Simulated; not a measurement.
# P: single points about a listed cell

Aim: see how energy, forces, stress and gap of P answer to further strains and shifts, swapped elements, distortions that keep the symmetry, other functionals. Nothing is relaxed unless a step says so.

Method: DFT PBE, scalar-relativistic, plane waves, PAW.

2 further runs of the same task are left out: 1 that didn't finish, 1 set aside as unsound or not needed.

## (1) The starting structure

The structure is orthorhombic, space group Cmce (No. 64). Conventional cell: a = 3.310 Å, b = 10.500 Å, c = 4.380 Å, α = 90.00°, β = 90.00°, γ = 90.00°. Around P (site symmetry m) lie 3 P at 2.17 to 2.20 Å.

As a file:

```
CELL_PARAMETERS angstrom
1.65500 -5.25000 0.00000
1.65500 5.25000 0.00000
0.00000 0.00000 4.38000
ATOMIC_POSITIONS crystal
P 0.09800 0.90200 0.91000
P 0.59800 0.40200 0.59000
P 0.90200 0.09800 0.09000
P 0.40200 0.59800 0.41000
```

The structure comes from the Crystallography Open Database.

## (2) Functional and cell changed: r2SCAN

Against the listed cell: strain xx, yy, zz, yz, xz, xy = +0.6, +0.6, +0.6, +0.0, +0.0, +0.0 %.

The input, input.yaml:

```yaml
crystal:
  lattice:
    - [1.6653272, -5.28276, 0.0]
    - [1.6653272, 5.28276, 0.0]
    - [0.0, 0.0, 4.4073312]
  atoms:
    - { symbol: P, position: [0.098, 0.902, 0.91] }
    - { symbol: P, position: [0.598, 0.402, 0.59] }
    - { symbol: P, position: [0.902, 0.098, 0.09] }
    - { symbol: P, position: [0.402, 0.598, 0.41] }
basis:
  ecutwfc: 500
kpoints:
  mp_grid: { grid: [12, 12, 8] }
hamiltonian:
  xc: r2scan
scf:
  occupations: { method: gaussian, width: 0.05 }
output:
  forces: true
  stress: true
  eigenvalues: true
  populations: true
```

Started as:

```console
$ dft run input.yaml --threads 1 --pin off --max-ram 1331MiB --backend cpu --events-out ev --progress --plain --runs-dir out
```

The log of the run, shortened:

```text
Warning: RAYON_NUM_THREADS=1 ignored (pool sized by the plan → 1); use --threads N
[...]
Pseudopotentials: kind: paw
Pseudopotential: P, paw, valence charge 5, recommended cutoff 500 eV (meta_gga), P.paw
Functional definition: r2SCAN
[...]
Crystal: 4 atoms, lattice volume = 77.547 Å³
Basis set: ecut = 500 eV, 1933 PW (Γ), exchange–correlation on 180×180×144 points (64 copies of the dense FFT grid, shifted against one another)
Bands: 14, of which v1, the nominal top of the filled ones, is band 10 counted from 1 (9 counted from 0)
Symmetry: 8 space group operations
Space group: Cmce (ITA 64), of the structure as read, at distance tolerance 4.3e-5 Å
k-points: 215 of 1152
[...]
SCF iter   1: F=—  HF=-3036.553218 eV  |F-HF|=—  |Δ(HF+E_count)|=         —  Δρ=4.64e-3  dr2=1.79e-2  dr2_τ=3.75e-2  ethr=1.77e-3  ⟨swp⟩=7.7  Hψ=22884  notcnv=0
[...]
SCF iter   6: F=-3036.589218 eV  HF=-3036.589218 eV  |F-HF|=2.55e-8  |Δ(HF+E_count)|=   8.30e-7  Δρ=7.41e-6  dr2=2.80e-8  dr2_τ=1.04e-9  ethr=5.00e-10  ⟨swp⟩=6.2  Hψ=19829  notcnv=0
[...]
SCF converged after 6 iterations
Free energy (F): -3036.589218 eV
[...]
E sigma→0 (E₀):  -3036.589217 eV
Entropy (-TS):   -0.000001 eV (-0.000 meV/atom)
Fermi energy:    7.665016 eV
[...]
--- Forces (eV/Å), atoms counted from 1 ---
  atom   1  P      0.00000000    -0.26734444     0.54531024
  atom   2  P      0.00000000    -0.26734444    -0.54531024
  atom   3  P      0.00000000     0.26734444    -0.54531024
  atom   4  P      0.00000000     0.26734444     0.54531024
[...]
--- Stress (GPa, compression-positive) ---
        1.114046       0.000000       0.000000
        0.000000       3.759196       0.000000
        0.000000       0.000000       5.017254
  P = ⅓ Tr σ = 3.2968 GPa (32.968 kbar)
--- Band table (eV; the first three rows and the last of 215) ---
  k-point 0: bands = ["-9.4950", "-6.3707", "-2.7944", "0.0704", "2.3096", "2.5852", "2.6898", "4.2071", "4.5661", "6.1272", "8.1857", "8.2700", "9.1410", "10.4334"]
[...]
--- Löwdin populations: 4 sites ---
  site symbol       q [e]
     0      P      4.9098
     1      P      4.9098
     2      P      4.9098
     3      P      4.9098
  spilling = 0.018041 (of n_electrons = 20.000000)
```

Run time: 85 s. Hardware: 1 thread of an x86-64 CPU, shared host; peak memory 0.85 GiB.

Per atom:

```tsv
atom	Löwdin electrons
P1	4.91
P2	4.91
P3	4.91
P4	4.91
```

The Löwdin counts miss 0.36 of the 20 electrons, which the atomic orbitals do not span, so they are no charges.

## (3) Another functional, on a distorted cell: PBEsol

The change: strain xx, yy, zz, yz, xz, xy = -3.2, -3.2, -3.2, +0.0, +0.0, +0.0 %.

input.yaml, as its differences from that of step 2:

```diff
@@ -2,5 +2,5 @@
   lattice:
-    - [1.6653272, -5.28276, 0.0]
-    - [1.6653272, 5.28276, 0.0]
-    - [0.0, 0.0, 4.4073312]
+    - [1.6022386, -5.08263, 0.0]
+    - [1.6022386, 5.08263, 0.0]
+    - [0.0, 0.0, 4.2403656]
   atoms:
@@ -11,3 +11,3 @@
 basis:
-  ecutwfc: 500
+  ecutwfc: 420
 kpoints:
@@ -15,3 +15,3 @@
 hamiltonian:
-  xc: r2scan
+  xc: pbesol
 scf:
@@ -22,2 +22 @@
   eigenvalues: true
-  populations: true
```

Started as:

```console
$ dft run input.yaml --threads 1 --pin off --max-ram 1331MiB --backend cpu --events-out ev --progress --plain --runs-dir out
```

The log of the run, shortened:

```text
Warning: RAYON_NUM_THREADS=1 ignored (pool sized by the plan → 1); use --threads N
[...]
Pseudopotentials: kind: paw
Pseudopotential: P, paw, valence charge 5, recommended cutoff 420 eV (normal), P.paw
Functional definition: PBEsol
[...]
Crystal: 4 atoms, lattice volume = 69.064 Å³
Basis set: ecut = 420 eV, 1367 PW (Γ), exchange–correlation on 72×72×60 points (8 copies of the dense FFT grid, shifted against one another)
Bands: 14, of which v1, the nominal top of the filled ones, is band 10 counted from 1 (9 counted from 0)
Symmetry: 8 space group operations
Space group: Cmce (ITA 64), of the structure as read, at distance tolerance 4.1e-5 Å
k-points: 215 of 1152
[...]
SCF iter   1: F=—  HF=-2959.641355 eV  |F-HF|=—  |Δ(HF+E_count)|=         —  Δρ=4.38e-3  dr2=1.23e-2  ethr=1.77e-3  ⟨swp⟩=7.6  Hψ=22673  notcnv=0
[...]
SCF iter   6: F=-2959.638980 eV  HF=-2959.638980 eV  |F-HF|=4.61e-8  |Δ(HF+E_count)|=   6.01e-8  Δρ=6.90e-6  dr2=9.40e-8  ethr=5.00e-10  ⟨swp⟩=8.9  Hψ=18299  notcnv=0
[...]
SCF converged after 6 iterations
Free energy (F): -2959.638980 eV
[...]
E sigma→0 (E₀):  -2959.638859 eV
Entropy (-TS):   -0.000243 eV (-0.061 meV/atom)
Fermi energy:    8.930652 eV
[...]
--- Forces (eV/Å), atoms counted from 1 ---
  atom   1  P     -0.00000000    -1.34177623     1.51747594
  atom   2  P      0.00000000    -1.34177623    -1.51747594
  atom   3  P      0.00000000     1.34177623    -1.51747594
  atom   4  P     -0.00000000     1.34177623     1.51747594
[...]
--- Stress (GPa, compression-positive) ---
       15.510787      -0.000000       0.000000
       -0.000000      12.839898      -0.000000
        0.000000      -0.000000      14.884892
  P = ⅓ Tr σ = 14.4119 GPa (144.119 kbar)
--- Band table (eV; the first three rows and the last of 215) ---
  k-point 0: bands = ["-8.2889", "-4.8712", "-1.1743", "1.0679", "3.2982", "3.9665", "4.7256", "5.7111", "5.7583", "7.4115", "9.3500", "9.4601", "10.5184", "12.0219"]
[...]
```

Wall time 26 s (1 thread of an x86-64 CPU, shared host); peak memory 0.48 GiB.

## (4) Substitution of an element, cell strained: P → Bi, first probe

The change: Bi takes all sites of P, and lengths are scaled by 1.230 as a first guess of the size; strain xx, yy, zz, yz, xz, xy = +1.7, +1.7, +1.7, +0.0, +0.0, +0.0 %.

The input, input.yaml:

```yaml
crystal:
  lattice:
    - [2.0693252594, -6.5643248411, 0.0]
    - [2.0693252594, 6.5643248411, 0.0]
    - [0.0, 0.0, 5.4765224389]
  atoms:
    - { symbol: Bi, position: [0.098, 0.902, 0.91] }
    - { symbol: Bi, position: [0.598, 0.402, 0.59] }
    - { symbol: Bi, position: [0.902, 0.098, 0.09] }
    - { symbol: Bi, position: [0.402, 0.598, 0.41] }
basis:
  ecutwfc: 420
kpoints:
  mp_grid: { grid: [4, 4, 4] }
hamiltonian:
  xc: pbe
scf:
  occupations: { method: gaussian, width: 0.1 }
output:
  forces: true
  stress: true
  eigenvalues: true
```

Started as:

```console
$ dft run input.yaml --threads 1 --pin off --max-ram 1331MiB --backend cpu --events-out ev --progress --plain --runs-dir out
```

The log of the run, shortened:

```text
Warning: RAYON_NUM_THREADS=1 ignored (pool sized by the plan → 1); use --threads N
[...]
Pseudopotentials: kind: paw
Pseudopotential: Bi, paw, valence charge 15, recommended cutoff 420 eV (normal), Bi.paw
Functional definition: PBE
[...]
Crystal: 4 atoms, lattice volume = 148.783 Å³
Basis set: ecut = 420 eV, 2917 PW (Γ), exchange–correlation on 96×96×80 points (8 copies of the dense FFT grid, shifted against one another)
Bands: 36, of which v1, the nominal top of the filled ones, is band 30 counted from 1 (29 counted from 0)
Symmetry: 8 space group operations
Space group: Cmce (ITA 64), of the structure as read, at distance tolerance 5.3e-5 Å
k-points: 21 of 64
[...]
SCF iter   1: F=—  HF=-49583.412796 eV  |F-HF|=—  |Δ(HF+E_count)|=         —  Δρ=1.80e-3  dr2=1.15e-2  ethr=1.77e-3  ⟨swp⟩=6.7  Hψ=3130  notcnv=0
[...]
SCF iter   6: F=-49583.413504 eV  HF=-49583.413504 eV  |F-HF|=7.22e-9  |Δ(HF+E_count)|=   5.77e-7  Δρ=2.47e-6  dr2=1.04e-8  ethr=1.67e-10  ⟨swp⟩=10.6  Hψ=3736  notcnv=0
[...]
SCF converged after 6 iterations
Free energy (F): -49583.413504 eV
[...]
E sigma→0 (E₀):  -49583.412762 eV
Entropy (-TS):   -0.001485 eV (-0.371 meV/atom)
Fermi energy:    9.431120 eV
[...]
--- Forces (eV/Å), atoms counted from 1 ---
  atom   1  Bi     0.00000000    -2.42832121     3.14615231
  atom   2  Bi     0.00000000    -2.42832121    -3.14615231
  atom   3  Bi     0.00000000     2.42832121    -3.14615231
  atom   4  Bi     0.00000000     2.42832121     3.14615231
[...]
--- Stress (GPa, compression-positive) ---
       19.817038      -0.000000       0.000000
       -0.000000      12.761604       0.000000
        0.000000       0.000000      15.568932
  P = ⅓ Tr σ = 16.0492 GPa (160.492 kbar)
--- Band table (eV; the first three rows and the last of 21) ---
[...]
```

Run time: 14 s. Hardware: 1 thread of an x86-64 CPU, shared host; peak memory 0.45 GiB.

## (5) One element swapped, cell strained: P → Bi

input.yaml, as its differences from that of step 4:

```diff
@@ -13,3 +13,3 @@
 kpoints:
-  mp_grid: { grid: [4, 4, 4] }
+  mp_grid: { grid: [10, 10, 8] }
 hamiltonian:
@@ -17,3 +17,3 @@
 scf:
-  occupations: { method: gaussian, width: 0.1 }
+  occupations: { method: gaussian, width: 0.01 }
 output:
```

Started as:

```console
$ dft run input.yaml --threads 1 --pin off --max-ram 1331MiB --backend cpu --events-out ev --progress --plain --runs-dir out
```

The log of the run, shortened:

```text
Warning: RAYON_NUM_THREADS=1 ignored (pool sized by the plan → 1); use --threads N
[...]
Pseudopotentials: kind: paw
Pseudopotential: Bi, paw, valence charge 15, recommended cutoff 420 eV (normal), Bi.paw
Functional definition: PBE
[...]
Crystal: 4 atoms, lattice volume = 148.783 Å³
Basis set: ecut = 420 eV, 2917 PW (Γ), exchange–correlation on 96×96×80 points (8 copies of the dense FFT grid, shifted against one another)
Bands: 36, of which v1, the nominal top of the filled ones, is band 30 counted from 1 (29 counted from 0)
Symmetry: 8 space group operations
Space group: Cmce (ITA 64), of the structure as read, at distance tolerance 5.3e-5 Å
k-points: 155 of 800
[...]
SCF iter   1: F=—  HF=-49583.440846 eV  |F-HF|=—  |Δ(HF+E_count)|=         —  Δρ=1.83e-3  dr2=1.05e-2  ethr=1.77e-3  ⟨swp⟩=7.9  Hψ=24056  notcnv=0
[...]
SCF iter   6: F=-49583.441940 eV  HF=-49583.441940 eV  |F-HF|=1.62e-8  |Δ(HF+E_count)|=   5.34e-7  Δρ=2.70e-6  dr2=1.06e-8  ethr=1.67e-10  ⟨swp⟩=9.5  Hψ=25343  notcnv=0
[...]
SCF converged after 6 iterations
Free energy (F): -49583.441940 eV
[...]
E sigma→0 (E₀):  -49583.441927 eV
Entropy (-TS):   -0.000026 eV (-0.007 meV/atom)
Fermi energy:    9.317033 eV
[...]
--- Forces (eV/Å), atoms counted from 1 ---
  atom   1  Bi     0.00000000    -2.40910439     3.15748234
  atom   2  Bi    -0.00000000    -2.40910439    -3.15748234
  atom   3  Bi     0.00000000     2.40910439    -3.15748234
  atom   4  Bi     0.00000000     2.40910439     3.15748234
[...]
--- Stress (GPa, compression-positive) ---
       18.772119       0.000000       0.000000
        0.000000      12.711527       0.000000
        0.000000       0.000000      16.381123
  P = ⅓ Tr σ = 15.9549 GPa (159.549 kbar)
--- Band table (eV; the first three rows and the last of 155) ---
[...]
```

Run time: 75 s. Hardware: 1 thread of an x86-64 CPU, shared host; peak memory 0.81 GiB.

[end of part 1 of 2]
